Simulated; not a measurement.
# MgO2: energy landscapes, part 3 of 3

Aim: for MgO2, break the symmetry and see whether a relaxation comes back.

DFT PBEsol, scalar-relativistic, plane waves, PAW.

## 7. Single point of the disturbed structure

File input.yaml:

```yaml
crystal:
  lattice:
    - [4.8408307438, 0.0, 0.0]
    - [0.0, 4.8408307438, 0.0]
    - [0.0, 0.0, 4.8408307438]
  atoms:
    - { symbol: Mg, position: [0.0217383345, 0.4767332398, 0.4936965586] }
    - { symbol: Mg, position: [0.5122526725, 0.5066863087, 0.0072750218] }
    - { symbol: Mg, position: [0.5101279371, -0.0113309286, 0.4567332302] }
    - { symbol: Mg, position: [-0.0061948386, -0.0103303313, -0.0213488174] }
    - { symbol: O, position: [0.369387448, 0.086608186, 0.9172585967] }
    - { symbol: O, position: [0.1139302528, 0.8808332238, 0.3887783952] }
    - { symbol: O, position: [0.8798387042, 0.4143065866, 0.0629446147] }
    - { symbol: O, position: [0.5823157258, 0.5892088611, 0.6176524052] }
    - { symbol: O, position: [0.4259151564, 0.4242974095, 0.468869584] }
    - { symbol: O, position: [0.1122072176, 0.5742936325, 0.9474698049] }
    - { symbol: O, position: [0.9009312731, 0.1219848937, 0.5982876122] }
    - { symbol: O, position: [0.5775501167, 0.9467089183, 0.062382994] }
basis:
  ecutwfc: 420
kpoints:
  mp_grid: { grid: [6, 6, 6] }
hamiltonian:
  xc: pbesol
scf:
  occupations: { method: gaussian, width: 0.05 }
output:
  forces: true
  stress: true
  eigenvalues: true
```

Run with:

```bash
$ dft run input.yaml --threads 2 --pin off --max-ram 5120MiB --backend cpu --events-out ev --progress --plain --runs-dir out
```

Log, cut to the lines that bear on the results:

```text
Warning: RAYON_NUM_THREADS=2 ignored (pool sized by the plan → 2); use --threads N
[...]
Pseudopotentials: kind: paw
Pseudopotential: Mg, paw, valence charge 10, recommended cutoff 420 eV (normal), Mg.paw
Pseudopotential: O, paw, valence charge 6, recommended cutoff 420 eV (normal), O.paw
Functional definition: PBEsol
[...]
Crystal: 12 atoms, lattice volume = 113.438 Å³
[...]
  atom   5  O      0.71777635     1.57820299    -1.45883368
  atom   6  O     -1.87716349     1.30670793     0.79559017
  atom   7  O      2.54802481    -0.61798439     1.30279915
  atom   8  O      3.61951457     3.29545906     1.83975294
[...]
--- Stress (GPa, compression-positive) ---
       11.294419       3.871935       6.211346
        3.871932       4.759445      -2.274581
        6.211345      -2.274582       6.150066
  P = ⅓ Tr σ = 7.4013 GPa (74.013 kbar)
--- Band table (eV; the first three rows and the last of 112) ---
[...]
```

Wall time 27 s (2 threads of Intel Xeon Platinum 8259CL at 2.50GHz (Skylake/Cascade Lake), shared host); peak memory 0.77 GiB.

## 8. Relaxing from there

Edit input.yaml of step 7 so:

```diff
@@ -30 +30,6 @@
   eigenvalues: true
+relax:
+  adjacent_minimum: "off"
+  f_tol: 0.01
+  max_steps: 80
+  cell: { stress_tol: 0.1 }
```

Run with:

```bash
$ dft run input.yaml --threads 2 --pin off --max-ram 5120MiB --backend cpu --events-out ev --progress --plain --runs-dir out
```

Log:

```text
Warning: RAYON_NUM_THREADS=2 ignored (pool sized by the plan → 2); use --threads N
[... 7 set-up lines as earlier in the session ...]
Crystal: 12 atoms, lattice volume = 113.438 Å³
Basis set: ecut = 420 eV, 2205 PW (Γ), exchange–correlation on 72×72×72 points (8 copies of the dense FFT grid, shifted against one another)
Bands: 56, of which v1, the nominal top of the filled ones, is band 44 counted from 1 (43 counted from 0)
[... 2 set-up lines as earlier in the session ...]
k-points: 112 of 216 (time reversal used)
[... 10 set-up lines as earlier in the session ...]
SCF iter   1: F=—  HF=-12132.856007 eV  |F-HF|=—  |Δ(HF+E_count)|=         —  Δρ=1.88e-2  dr2=3.81e-1  ethr=1.77e-3  ⟨swp⟩=6.0  Hψ=25260  notcnv=0  defer=149
preconditioner: auto → Resta (q_TF=auto, 2.615 Å⁻¹)  ε∞=3.8  [insulator: Δε(μ)=0.783 eV  Ē_g=15.589 eV  σ=0.050 eV  W_gap=1.00  n_scr=32 (ndim 8)  ℏωp=26.1 eV  f_vac=0.004  D(μ)=0.00/eV (n_scr^D=0)  ε∞_Penn≈3.8]
SCF iter   2: F=—  HF=-12132.761875 eV  |F-HF|=—  |Δ(HF+E_count)|=   9.41e-2  Δρ=6.28e-3  dr2=5.88e-2  ethr=4.33e-4  ⟨swp⟩=2.0  Hψ=8839  notcnv=0  defer=868
SCF iter   3: F=—  HF=-12132.748371 eV  |F-HF|=—  |Δ(HF+E_count)|=   1.35e-2  Δρ=1.93e-3  dr2=3.86e-3  ethr=6.69e-5  ⟨swp⟩=2.1  Hψ=8675  notcnv=0  defer=868
SCF iter   4: F=—  HF=-12132.747667 eV  |F-HF|=—  |Δ(HF+E_count)|=   7.04e-4  Δρ=4.45e-4  dr2=1.96e-4  ethr=4.39e-6  ⟨swp⟩=2.0  Hψ=8207  notcnv=0  defer=868
SCF iter   5: F=—  HF=-12132.747648 eV  |F-HF|=—  |Δ(HF+E_count)|=   1.91e-5  Δρ=1.06e-4  dr2=1.24e-5  ethr=2.23e-7  ⟨swp⟩=2.0  Hψ=7993  notcnv=0  defer=868
SCF iter   6: F=—  HF=-12132.747653 eV  |F-HF|=—  |Δ(HF+E_count)|=   4.67e-6  Δρ=3.19e-5  dr2=1.15e-6  ethr=1.41e-8  ⟨swp⟩=2.0  Hψ=7889  notcnv=0  defer=868
SCF iter   7: F=-12132.747653 eV  HF=-12132.747653 eV  |F-HF|=1.60e-8  |Δ(HF+E_count)|=   1.07e-7  Δρ=5.92e-6  dr2=4.08e-8  ethr=1.14e-10  ⟨swp⟩=9.9  Hψ=34887  notcnv=0
SCF 1 converged in 7 iterations: F = -12132.747653 eV  dr2 = 4.08e-8
relax step   1: F+E_penalty+E_count = -12132.74765271 eV  Δ(F+E_penalty+E_count) = +0.000e0 eV  max|allowed force component| = 4.525e0 eV/Å  Δτ_max = 0.0000 Å  P = +7.401 GPa  Ω = 113.438 Å³  (7 SCF iters, dr2 threshold 1.00e-7 eV, accepted)
Crystal: 12 atoms, lattice volume = 114.193 Å³
Basis set: ecut = 420 eV, 2215 PW (Γ), exchange–correlation on 72×72×72 points (8 copies of the dense FFT grid, shifted against one another)
[... 2 set-up lines as earlier in the session ...]
iter 1 solved again at ethr=1.52e-3 eV; its pass at ethr=3.10e-3 eV (dr2=1.34e0 eV) is discarded
SCF iter   1: F=—  HF=-12134.609821 eV  |F-HF|=—  |Δ(HF+E_count)|=         —  Δρ=6.36e-2  dr2=1.35e0  ethr=1.52e-3  ⟨swp⟩=2.6  Hψ=27658  notcnv=0
preconditioner: auto → Resta (q_TF=auto, 2.612 Å⁻¹)  ε∞=3.8  [insulator: Δε(μ)=1.654 eV  Ē_g=15.644 eV  σ=0.050 eV  W_gap=1.00  n_scr=32 (ndim 8)  ℏωp=26.0 eV  f_vac=0.001  D(μ)=0.00/eV (n_scr^D=0)  ε∞_Penn≈3.8]
SCF iter   2: F=—  HF=-12134.385741 eV  |F-HF|=—  |Δ(HF+E_count)|=   2.24e-1  Δρ=3.02e-2  dr2=2.95e-1  ethr=1.52e-3  ⟨swp⟩=2.0  Hψ=7621  notcnv=0
SCF iter   3: F=—  HF=-12134.339520 eV  |F-HF|=—  |Δ(HF+E_count)|=   4.62e-2  Δρ=3.30e-3  dr2=8.61e-3  ethr=3.35e-4  ⟨swp⟩=3.4  Hψ=11377  notcnv=0  defer=15
SCF iter   4: F=—  HF=-12134.338068 eV  |F-HF|=—  |Δ(HF+E_count)|=   1.45e-3  Δρ=5.60e-4  dr2=4.12e-4  ethr=9.78e-6  ⟨swp⟩=2.1  Hψ=10855  notcnv=0  defer=16
SCF iter   5: F=—  HF=-12134.338054 eV  |F-HF|=—  |Δ(HF+E_count)|=   1.44e-5  Δρ=1.12e-4  dr2=1.43e-5  ethr=4.69e-7  ⟨swp⟩=2.9  Hψ=10608  notcnv=0  defer=16
SCF iter   6: F=-12134.338055 eV  HF=-12134.338055 eV  |F-HF|=1.15e-7  |Δ(HF+E_count)|=   1.26e-6  Δρ=3.07e-5  dr2=8.59e-7  ethr=1.36e-9  ⟨swp⟩=8.6  Hψ=29208  notcnv=0
SCF 2 converged in 6 iterations: F = -12134.338055 eV  dr2 = 8.59e-7
relax step   2: F+E_penalty+E_count = -12134.33805502 eV  Δ(F+E_penalty+E_count) = -1.590e0 eV  max|allowed force component| = 2.491e0 eV/Å  Δτ_max = 0.1742 Å  P = +2.083 GPa  Ω = 114.193 Å³  energy of the carried Pulay correction = -4.403e-3 eV  (6 SCF iters, dr2 threshold 1.20e-6 eV, accepted)
Crystal: 12 atoms, lattice volume = 113.443 Å³
Basis set: ecut = 420 eV, 2193 PW (Γ), exchange–correlation on 72×72×72 points (8 copies of the dense FFT grid, shifted against one another)
iter 1 solved again at ethr=1.16e-3 eV; its pass at ethr=3.10e-3 eV (dr2=1.02e0 eV) is discarded
SCF iter   1: F=—  HF=-12135.688872 eV  |F-HF|=—  |Δ(HF+E_count)|=         —  Δρ=6.15e-2  dr2=1.02e0  ethr=1.16e-3  ⟨swp⟩=1.9  Hψ=30819  notcnv=0
preconditioner: auto → Resta (q_TF=auto, 2.615 Å⁻¹)  ε∞=3.7  [insulator: Δε(μ)=4.030 eV  Ē_g=15.800 eV  σ=0.050 eV  W_gap=1.00  n_scr=32 (ndim 8)  ℏωp=26.1 eV  f_vac=0.000  D(μ)=0.00/eV (n_scr^D=0)  ε∞_Penn≈3.7]
SCF iter   2: F=—  HF=-12135.551199 eV  |F-HF|=—  |Δ(HF+E_count)|=   1.38e-1  Δρ=3.02e-2  dr2=2.52e-1  ethr=1.16e-3  ⟨swp⟩=2.0  Hψ=7616  notcnv=0
SCF iter   3: F=—  HF=-12135.521986 eV  |F-HF|=—  |Δ(HF+E_count)|=   2.92e-2  Δρ=2.71e-3  dr2=5.30e-3  ethr=2.86e-4  ⟨swp⟩=3.3  Hψ=12146  notcnv=0  defer=24
SCF iter   4: F=—  HF=-12135.521635 eV  |F-HF|=—  |Δ(HF+E_count)|=   3.51e-4  Δρ=5.70e-4  dr2=3.34e-4  ethr=6.02e-6  ⟨swp⟩=2.6  Hψ=10963  notcnv=0  defer=24
SCF iter   5: F=—  HF=-12135.521665 eV  |F-HF|=—  |Δ(HF+E_count)|=   3.03e-5  Δρ=1.20e-4  dr2=1.70e-5  ethr=3.79e-7  ⟨swp⟩=2.6  Hψ=9163  notcnv=0  defer=24
SCF iter   6: F=-12135.521664 eV  HF=-12135.521664 eV  |F-HF|=2.16e-7  |Δ(HF+E_count)|=   6.22e-7  Δρ=2.78e-5  dr2=9.69e-7  ethr=1.36e-9  ⟨swp⟩=8.1  Hψ=28140  notcnv=0
SCF 3 converged in 6 iterations: F = -12135.521664 eV  dr2 = 9.69e-7
relax step   3: F+E_penalty+E_count = -12135.52166412 eV  Δ(F+E_penalty+E_count) = -1.184e0 eV  max|allowed force component| = 1.246e-1 eV/Å  Δτ_max = 0.1503 Å  P = +0.183 GPa  Ω = 113.443 Å³  energy of the carried Pulay correction = -3.020e-5 eV  (6 SCF iters, dr2 threshold 1.20e-6 eV, accepted)
[... 11 lines left out ...]
relax step   4: F+E_penalty+E_count = -12135.54085576 eV  Δ(F+E_penalty+E_count) = -1.919e-2 eV  max|allowed force component| = 7.316e-3 eV/Å  Δτ_max = 0.0110 Å  P = +0.086 GPa  Ω = 113.368 Å³  energy of the carried Pulay correction = +4.094e-4 eV  (6 SCF iters, dr2 threshold 1.20e-6 eV, accepted)
[... 12 lines left out ...]
relax step   5: F+E_penalty+E_count = -12135.54166971 eV  Δ(F+E_penalty+E_count) = -8.140e-4 eV  max|allowed force component| = 5.135e-3 eV/Å  Δτ_max = 0.0030 Å  P = +0.029 GPa  Ω = 113.425 Å³  energy of the carried Pulay correction = +8.000e-5 eV  (6 SCF iters, dr2 threshold 7.94e-7 eV, accepted)
[... 1 set-up line as earlier in the session ...]
iter 1 solved again at ethr=6.88e-9 eV; its pass at ethr=3.10e-3 eV (dr2=6.06e-6 eV) is discarded
SCF iter   1: F=—  HF=-12135.541612 eV  |F-HF|=—  |Δ(HF+E_count)|=         —  Δρ=3.23e-6  dr2=2.06e-9  ethr=6.88e-9  ⟨swp⟩=3.9  Hψ=45337  notcnv=0
SCF iter   2: F=—  HF=-12135.541619 eV  |F-HF|=—  |Δ(HF+E_count)|=   6.83e-6  Δρ=1.72e-6  dr2=6.84e-10  ethr=2.34e-12  ⟨swp⟩=3.0  Hψ=14448  notcnv=0
iter 3 did not close the SCF: its close was put off for the readings that it lacked (scf_convergence_deferred on its scf_iter line)
SCF iter   3: F=-12135.541619 eV  HF=-12135.541619 eV  |F-HF|=3.47e-10  |Δ(HF+E_count)|=   1.14e-9  Δρ=7.79e-7  dr2=1.50e-10  ethr=1.00e-12  ⟨swp⟩=2.1  Hψ=9407  notcnv=0
iter 4 did not close the SCF: its close was put off for the readings that it lacked (scf_convergence_deferred on its scf_iter line)
SCF iter   4: F=-12135.541619 eV  HF=-12135.541619 eV  |F-HF|=1.82e-12  |Δ(HF+E_count)|=  3.73e-10  Δρ=7.22e-8  dr2=6.21e-12  ethr=1.00e-12  ⟨swp⟩=1.0  Hψ=6272  notcnv=0
iter 5 did not close the SCF: its close was put off for the readings that it lacked (scf_convergence_deferred on its scf_iter line)
SCF iter   5: F=-12135.541619 eV  HF=-12135.541619 eV  |F-HF|=3.64e-12  |Δ(HF+E_count)|=  1.82e-12  Δρ=3.68e-8  dr2=8.11e-13  ethr=1.00e-12  ⟨swp⟩=1.0  Hψ=6272  notcnv=0
iter 6 did not close the SCF: its close was put off for the readings that it lacked (scf_convergence_deferred on its scf_iter line)
SCF iter   6: F=-12135.541619 eV  HF=-12135.541619 eV  |F-HF|=1.82e-12  |Δ(HF+E_count)|=    0.00e0  Δρ=1.06e-8  dr2=4.06e-14  ethr=1.00e-12  ⟨swp⟩=1.0  Hψ=6272  notcnv=0
SCF iter   7: F=-12135.541619 eV  HF=-12135.541619 eV  |F-HF|=3.64e-12  |Δ(HF+E_count)|=    0.00e0  Δρ=5.37e-9  dr2=8.95e-15  ethr=1.00e-12  ⟨swp⟩=1.9  Hψ=13811  notcnv=0
SCF 6 converged in 7 iterations: F = -12135.541619 eV  dr2 = 8.95e-15
relax step   6: F+E_penalty+E_count = -12135.54161898 eV  Δ(F+E_penalty+E_count) = +5.073e-5 eV  max|allowed force component| = 5.140e-3 eV/Å  Δτ_max = 0.0000 Å  P = +0.023 GPa  Ω = 113.425 Å³  stress off target by 5.60e-2 GPa  SCF on the basis re-selected at this cell (its energy is not comparable with the rows above)  (7 SCF iters)
basis re-selected at this cell: Δ(F+E_penalty+E_count) = +5.073e-5 eV, ΔP = -0.005 GPa vs the last step (what re-selecting the basis moved, of the pressure what is left beyond the Pulay correction that the steps carried, after the strain that the cell walked since its last selection, with what the two solves' SCF thresholds leave and, on support functions, any second-order correction that the steps lacked; it is no measure of the basis error at this ecutwfc). This SCF's stress stands 5.60e-2 GPa from its target on what of the cell is left free (relax.cell.stress_tol is 1.00e-1 GPa) and its largest allowed force component is 5.14e-3 eV/Å (relax.f_tol is 1.00e-2 eV/Å): within both
SCF converged after 7 iterations
Free energy (F): -12135.541619 eV
Harris-Foulkes:  -12135.541619 eV  (|F-HF|=3.64e-12)
Internal energy: -12135.541619 eV  (E = F + TS)
E sigma→0 (E₀):  -12135.541619 eV
Fermi energy:    8.943378 eV
--- Per-component energies (eV) ---
  E_band       = -1320.883700
  E_kinetic    = 1706.145019
  E_local      = -8044.595263  (includes V_loc(G=0)·N_el)
  E_nonlocal   = 771.173687
  E_hartree    = 2765.656151
  E_xc         = -699.997285
  E_vxc        = -900.022572  (∫ρ·V_xc dr)
  E_paw        = -2338.965919  (= ΣΔE_a)
  E_vpaw       = -384.916626  (= ΣTr[D̂ρ^β])
  E_aug_tail   = 0.019755  (compensation charges beyond the density's cutoff)
  E_ewald      = -6295.495516
  E_core_change = 0.517752  (= ΣΔE_core)
  E_smearing   = -0.000000  (= −TS)
  E_closure    = -0.000000  (closes the sum)
  Σ components = -12135.541619   (vs F -12135.541619, Δ=0.00e0)
--- Forces (eV/Å), atoms counted from 1 ---
  atom   1  Mg     0.00042846    -0.00052258     0.00052512
  atom   2  Mg    -0.00022437    -0.00025929     0.00008730
  atom   3  Mg    -0.00000381     0.00028050     0.00021177
  atom   4  Mg     0.00026751    -0.00006639    -0.00036515
  atom   5  O     -0.00514037     0.00082807     0.00226923
  atom   6  O      0.00137474     0.00238431    -0.00024915
  atom   7  O     -0.00095146    -0.00191110     0.00091747
  atom   8  O      0.00422097     0.00181752    -0.00098818
  atom   9  O     -0.00460757    -0.00187126     0.00025542
  atom  10  O      0.00094203     0.00223059    -0.00124686
  atom  11  O     -0.00143756    -0.00219440     0.00062267
  atom  12  O      0.00513140    -0.00071598    -0.00203965
  max |Σ_I F_I| component: 6.80e-9 eV/Å
--- Stress (GPa, compression-positive) ---
        0.051184      -0.008369      -0.011781
       -0.008369       0.038259      -0.008537
       -0.011781      -0.008537      -0.019594
  P = ⅓ Tr σ = 0.0233 GPa (0.233 kbar)
--- Band table (eV; the first three rows and the last of 112) ---
  k-point 0: bands = ["-65.4181", "-65.4165", "-65.4157", "-65.4153", "-32.3840", "-32.3839", "-32.3839", "-32.3750", "-32.3713", "-32.3712", "-32.3711", "-32.3696", "-32.3693", "-32.3629", "-32.3628", "-32.3627", "-14.3056", "-13.5279", "-13.5272", "-13.5265", "-7.6708", "-7.6698", "-7.6684", "-7.2465", "0.8431", "1.2988", "1.3000", "1.3006", "1.6666", "1.6670", "1.6684", "2.5782", "2.5788", "3.5682", "3.5685", "3.5697", "4.9905", "4.9909", "4.9924", "6.4571", "6.4594", "6.4598", "6.9547", "6.9572", "11.6181", "11.6193", "11.6196", "11.6385", "13.2055", "17.5759", "17.5794", "17.5824", "18.3937", "18.3970", "18.4021", "19.2201"]
  k-point 1: bands = ["-65.4180", "-65.4165", "-65.4157", "-65.4153", "-32.3831", "-32.3831", "-32.3827", "-32.3749", "-32.3721", "-32.3714", "-32.3707", "-32.3701", "-32.3692", "-32.3643", "-32.3634", "-32.3633", "-14.2539", "-13.5796", "-13.5210", "-13.5208", "-7.6709", "-7.6672", "-7.6511", "-7.2856", "0.7160", "0.9241", "1.1596", "1.2398", "1.8109", "1.8255", "2.1240", "2.4420", "2.6576", "3.3892", "3.4232", "3.5721", "5.1455", "5.2145", "5.2411", "6.4355", "6.4492", "6.5336", "6.8630", "6.9487", "11.3305", "11.4957", "11.5757", "11.6114", "13.6742", "17.3571", "17.5378", "17.6114", "18.1965", "18.2501", "18.4605", "19.1835"]
  k-point 2: bands = ["-65.4178", "-65.4166", "-65.4157", "-65.4154", "-32.3808", "-32.3808", "-32.3792", "-32.3754", "-32.3744", "-32.3719", "-32.3715", "-32.3690", "-32.3685", "-32.3682", "-32.3649", "-32.3648", "-14.1121", "-13.7223", "-13.5088", "-13.5085", "-7.6697", "-7.6656", "-7.5937", "-7.3840", "0.5157", "0.5765", "1.0183", "1.1142", "2.0159", "2.1250", "2.2286", "2.6308", "2.8042", "3.1072", "3.1367", "3.5139", "5.5528", "5.6652", "5.7013", "6.3542", "6.3728", "6.5650", "6.6919", "6.9133", "11.0102", "11.2212", "11.4987", "11.5414", "14.5692", "16.5359", "17.3915", "17.4945", "18.1218", "18.5291", "18.7777", "19.0669"]
  k-point 111: bands = ["-65.4176", "-65.4164", "-65.4160", "-65.4156", "-32.3878", "-32.3876", "-32.3875", "-32.3871", "-32.3667", "-32.3664", "-32.3661", "-32.3656", "-32.3653", "-32.3652", "-32.3646", "-32.3646", "-13.6585", "-13.6577", "-13.6576", "-13.6565", "-7.7210", "-7.7206", "-7.7203", "-7.7196", "1.2778", "1.2786", "1.2788", "1.2793", "1.4232", "1.4235", "1.4239", "1.4240", "3.5052", "3.5053", "3.5060", "3.5062", "6.2078", "6.2078", "6.2083", "6.2090", "6.3941", "6.3943", "6.3954", "6.3955", "11.5546", "11.5560", "11.5562", "11.5564", "16.1123", "16.1140", "16.1152", "16.1174", "18.0252", "18.0275", "18.0291", "18.0297"]
--- Relaxed structure (5 steps of the walk, 5 accepted, 1 SCFs on fresh bases) ---
  F+E_penalty+E_count = -12135.54161898 eV   max|allowed force component| = 5.140e-3 eV/Å   (the final SCF, on the basis selected at the relaxed cell)
  cell:  # Å, volume = 113.4246 Å³
    - [4.83967857597561, 0.00032034261527177395, 0.0003769232265518549]
    - [0.00032034261527177395, 4.840267638551808, 0.00019018647443511637]
    - [0.0003769232265518549, 0.00019018647443511637, 4.841962873811245]
  atoms:
    - { symbol: Mg, position: [-6.783283641505573e-6, 0.5000120111577521, 0.49999096231328677] }
    - { symbol: Mg, position: [0.5000018598268493, 0.500000821650659, 3.282164151375164e-6] }
    - { symbol: Mg, position: [0.49999996921159423, -5.450327182345663e-6, 0.49999486511204044] }
    - { symbol: Mg, position: [-6.405826049970581e-6, 1.3996408096515011e-6, 8.588205918680648e-8] }
    - { symbol: O, position: [0.41172213528647594, 0.08838432020565296, 0.9115598318258956] }
    - { symbol: O, position: [0.08834653718407445, 0.9115959454807984, 0.41160589212993404] }
    - { symbol: O, position: [0.9116472816316348, 0.4116535822640327, 0.08841429578611372] }
    - { symbol: O, position: [0.5882898206202977, 0.5883533584617135, 0.5884308269462052] }
    - { symbol: O, position: [0.41172174265159334, 0.41165201953767294, 0.4115965758559208] }
    - { symbol: O, position: [0.0883511248710704, 0.5883374704803863, 0.9115946575521623] }
    - { symbol: O, position: [0.9116568469728871, 0.08840418135668494, 0.5883757118043204] }
    - { symbol: O, position: [0.588275870953214, 0.9116103401910196, 0.0884330127279099] }
```

Wall time 3 min (2 threads of Intel Xeon Platinum 8259CL at 2.50GHz (Skylake/Cascade Lake), shared host); peak memory 0.8 GiB.

Step by step:

```csv
step,energy from step 1 (eV/cell),largest force component (eV/Å),pressure (GPa),volume (Å³)
1,0.0000,4.5253,7.40,113.44
2,-1.5904,2.4915,2.08,114.19
3,-2.7740,0.1246,0.18,113.44
4,-2.7932,0.0073,0.09,113.37
5,-2.7940,0.0051,0.03,113.42
6,-2.7940,0.0051,0.02,113.42
```

Step 1 is the start. Step 6 repeats the geometry before it on a plane-wave basis chosen anew for that cell, so its energy need not be comparable with the rows above.

|  | before | after | change |
| --- | --- | --- | --- |
| a (Å) | 4.841 | 4.840 | 0.0 % |
| b (Å) | 4.841 | 4.840 | 0.0 % |
| c (Å) | 4.841 | 4.842 | 0.0 % |
| volume (Å³/atom) | 9.45 | 9.45 | 0.0 % |
| shortest distance (Å) | 1.315 | 1.482 | +12.7 % |
| space group (0.01 Å) | P1 | Pa-3 | changed |

## 9. Outcome

The summary covers parts 1 to 3. Changes of volume or cell count from the first structure of part 1.

```
                                                                           quantity                                    value
                  cost of the disturbance (test of stability by relaxation, step 3)                            61.3 meV/atom
end of the relaxation, from the reference (test of stability by relaxation, step 3)                            +0.0 meV/atom
                        final space group (test of stability by relaxation, step 3)  Pa-3 (tolerance 0.05 Å; reference Pa-3)
                            volume change (test of stability by relaxation, step 3)                                  +0.01 %
                    cost of the disturbance (symmetry broken, then relaxed, step 6)                           232.8 meV/atom
  end of the relaxation, from the reference (symmetry broken, then relaxed, step 6)                            -0.0 meV/atom
                          final space group (symmetry broken, then relaxed, step 6)  Pa-3 (tolerance 0.05 Å; reference Pa-3)
                              volume change (symmetry broken, then relaxed, step 6)                                  -0.01 %
```

Test of stability by relaxation, step 3: the relaxation returns to the undisturbed structure, within 1.5 meV/atom: a sign of a true local minimum against this disturbance. Symmetry broken, then relaxed, step 6: the relaxation returns to the undisturbed structure, within 1.5 meV/atom: a sign of a true local minimum against this disturbance.
